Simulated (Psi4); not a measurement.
# CH2Br2 (dibromomethane): r2SCAN/def2-SVPD

Aim: the vertical electron affinity of CH2Br2 (dibromomethane) at r2SCAN/def2-SVPD, from 2 runs. 

The results are computed with Psi4 1.11.

2 further runs of the same task are left out: 2 set aside as unsound or not needed. Runs told in other sessions of the task aren't counted.

**What was measured.**

From NIST CCCBDB, for the gas: dipole moment 1.43 D.

The runs below are set against these values where they give the same quantity.

**1. Starting point**

The species is CH2Br2 (5 atoms), meant as a singlet with charge 0. SMILES: `BrCBr`. The shape is that of a PBE0-D4/def2-TZVP optimisation.

Bond lengths: Br1–C2 1.922 Å, C2–Br3 1.922 Å, C2–H4 1.084 Å, C2–H5 1.084 Å. Angles: Br1–C2–Br3 113.8°, Br1–C2–H4 107.8°, Br1–C2–H5 107.8°, Br3–C2–H4 107.8°, Br3–C2–H5 107.8°, H4–C2–H5 112.1°.

**2. Energy and gradient at r2SCAN/def2-SVPD**

Input file job.in:

```
memory 2200 MB

molecule {
  0 1
  Br    -0.582370    -0.873340     1.500320
  C     -0.105050     0.124070    -0.071970
  Br     1.613500    -0.344140    -0.794330
  H     -0.075830     1.173320     0.198040
  H     -0.850250    -0.079900    -0.832070
  symmetry c1
}

set basis def2-SVPD
set reference rks
set puream true
set e_convergence 1e-09
set d_convergence 1e-08
set scf_type pk
set dft_radial_points 99
set dft_spherical_points 590

e, wfn = gradient("r2scan", return_wfn=True)
oeprop(wfn, "DIPOLE", "QUADRUPOLE", "MULLIKEN_CHARGES")
```

Started as:

```
psi4 -n 1 job.in job.out
```

job.out:

```text
[...]
  Running in c1 symmetry.
[...]
  Nuclear repulsion =  353.005280586444883
[...]
  Multiplicity = 1
[...]
  Nalpha       = 39
  Nbeta        = 39
[...]
    Number of basis functions: 118
[...]
   @RKS iter   1: -5186.30628232667459   -2.33120e+00   1.67458e-02 ADIIS/DIIS
[...]
   @RKS iter  11: -5186.92650633894664   -4.54747e-12   2.53262e-09 DIIS
[...]
  @RKS Final Energy: -5186.92650633894664
   => Energetics <=
    Nuclear Repulsion Energy =            353.0052805864448828
    One-Electron Energy =               -7920.1227152399078477
    Two-Electron Energy =                2568.9668831580593178
    DFT Exchange-Correlation Energy =    -188.7759548435429338
    Empirical Dispersion Energy =           0.0000000000000000
    VV10 Nonlocal Energy =                  0.0000000000000000
    Total Energy =                      -5186.9265063389466377
[...]
  -Total Gradient:
     Atom            X                  Y                   Z
    ------   -----------------  -----------------  -----------------
       1        0.001885252813     0.002527711466    -0.004492098269
       2       -0.001559893609     0.001858046669    -0.001091330296
       3       -0.004816859363     0.000919317627     0.002502891985
       4        0.000017454345    -0.006666903533    -0.001517685849
       5        0.004766489660     0.001016544405     0.004798441187
[...]
 Multipole Moments:
 ------------------------------------------------------------------------------------
     Multipole            Electronic (a.u.)      Nuclear  (a.u.)        Total (a.u.)
 ------------------------------------------------------------------------------------
 L = 1.  Multiply by 2.5417464519 to convert [e a0] to [Debye]
 Dipole X            :          2.3147973           -2.6558432           -0.3410459
 Dipole Y            :         -2.7330350            3.1358289            0.4027939
 Dipole Z            :          1.5847611           -1.8184034           -0.2336423
 Magnitude           :                                                    0.5771862
 L = 2.  Multiply by 1.3450342976 to convert [e a0^2] to [Debye ang]
 Quadrupole XX       :       -348.0784812          316.1107882          -31.9676930
 Quadrupole XY       :        -59.0911081           58.1713474           -0.9197606
[...]
  Mulliken Charges: (a.u.)
   Center  Symbol    Alpha    Beta     Spin     Total
       1    BR    17.55353 17.55353  0.00000 -0.10706
       2     C     3.05363  3.05363  0.00000 -0.10725
       3    BR    17.55351 17.55351  0.00000 -0.10703
       4     H     0.41966  0.41966  0.00000  0.16067
       5     H     0.41967  0.41967  0.00000  0.16067
   Total alpha = 39.00000, Total beta = 39.00000, Total charge = -0.00000
    Psi4 run time: 0:00:58.67
```

Wall time 60 s (1 thread of Intel Xeon Platinum 8375C at 2.90GHz (Ice Lake), shared host); peak memory 0.7 GiB.

**3. The doublet anion at the same level**

Input file input.dat:

```
memory 2200 mb

molecule molecule1 {
  -1 2
  Br    -0.582370    -0.873340     1.500320
  C     -0.105050     0.124070    -0.071970
  Br     1.613500    -0.344140    -0.794330
  H     -0.075830     1.173320     0.198040
  H     -0.850250    -0.079900    -0.832070
  symmetry c1
}

set {
  reference            uks
  puream               true
  e_convergence        1e-09
  d_convergence        1e-08
  scf_type             pk
  dft_radial_points    99
  dft_spherical_points 590
  maxiter              100
}

energy_value, wavefunction = gradient("r2scan/def2-SVPD", return_wfn=True)
oeprop(wavefunction, "QUADRUPOLE", "LOWDIN_CHARGES", "MAYER_INDICES", title="R2SCAN")
```

Started as:

```
psi4 -n 1 input.dat output.dat
```

output.dat:

```text
[...]
  Running in c1 symmetry.
[...]
  Nuclear repulsion =  353.005280586444883
[...]
  Multiplicity = 2
[...]
  Nalpha       = 40
  Nbeta        = 39
[...]
    Number of basis functions: 118
[...]
   @UKS iter   1: -5186.05887227888161   -2.08379e+00   1.76471e-02 ADIIS/DIIS
[...]
   @UKS iter  15: -5186.91125536150139   -6.36646e-12   3.28229e-09 DIIS
[...]
   @S^2 Observed:                7.541522628E-01
[...]
  @UKS Final Energy: -5186.91125536150139
   => Energetics <=
    Nuclear Repulsion Energy =            353.0052805864448828
    One-Electron Energy =               -7935.5862751397871762
    Two-Electron Energy =                2584.6685512463877785
    DFT Exchange-Correlation Energy =    -188.9988120545476136
    Empirical Dispersion Energy =           0.0000000000000000
    VV10 Nonlocal Energy =                  0.0000000000000000
    Total Energy =                      -5186.9112553615013894
  UHF NO Occupations:
  HONO-2 :   38  A 1.9994763
  HONO-1 :   39  A 1.9988272
[...]
  -Total Gradient:
     Atom            X                  Y                   Z
    ------   -----------------  -----------------  -----------------
       1        0.021970584262     0.026615310737    -0.048896971813
       2        0.019188031508    -0.022650789951     0.013128201169
       3       -0.051963438720     0.008796689023     0.028363438942
       4        0.001640510559    -0.012928648620    -0.001407207616
       5        0.009493870710    -0.000221689972     0.009038196827
[...]
 Multipole Moments:
 ------------------------------------------------------------------------------------
     Multipole            Electronic (a.u.)      Nuclear  (a.u.)        Total (a.u.)
 ------------------------------------------------------------------------------------
 L = 1.  Multiply by 2.5417464519 to convert [e a0] to [Debye]
 Dipole X            :          2.3489379           -2.6558432           -0.3069053
 Dipole Y            :         -2.7730947            3.1358289            0.3627342
 Dipole Z            :          1.6078296           -1.8184034           -0.2105737
 Magnitude           :                                                    0.5197194
 L = 2.  Multiply by 1.3450342976 to convert [e a0^2] to [Debye ang]
 Quadrupole XX       :       -363.2262048          316.1107882          -47.1154166
 Quadrupole XY       :        -59.5292459           58.1713474           -1.3578985
[...]
```

Wall time 1.8 min (1 thread of Intel Xeon Platinum 8375C at 2.90GHz (Ice Lake), shared host); peak memory 0.7 GiB.

**4. Results**

At r2SCAN/def2-SVPD:

```
                                         quantity           value
                     singlet CH2Br2: total energy  -5186.92651 Eh
                    singlet CH2Br2: dipole moment          1.47 D
                      singlet CH2Br2: HOMO energy        -7.29 eV
                      singlet CH2Br2: LUMO energy        -1.89 eV
                    singlet CH2Br2: HOMO–LUMO gap         5.40 eV
         singlet CH2Br2: largest force on an atom      0.352 eV/Å
                      doublet anion: total energy  -5186.91126 Eh
doublet anion: HOMO energy (highest over α and β)         2.45 eV
 doublet anion: LUMO energy (lowest over α and β)         3.36 eV
                              doublet anion: ⟨S²⟩           0.754
          doublet anion: largest force on an atom      3.078 eV/Å
vertical electron affinity (to the doublet anion)       -0.415 eV
```

What this shows: The anion lies 0.42 eV (40.0 kJ/mol) above the neutral: the electron isn't bound at this level, and such a value depends on the basis. The largest force (singlet CH2Br2) is 0.35 eV/Å: the shape isn't a stationary point for this species at this level. At r2SCAN/def2-SVPD: Experiment gives 1.43 D for the dipole moment (NIST CCCBDB), so the computed value is 0.04 D (2.6 %) too high. The HOMO (doublet anion) lies at positive energy, 2.45 eV, from the functional's self-interaction, a short basis or an electron that isn't bound; only total energies against the neutral tell.
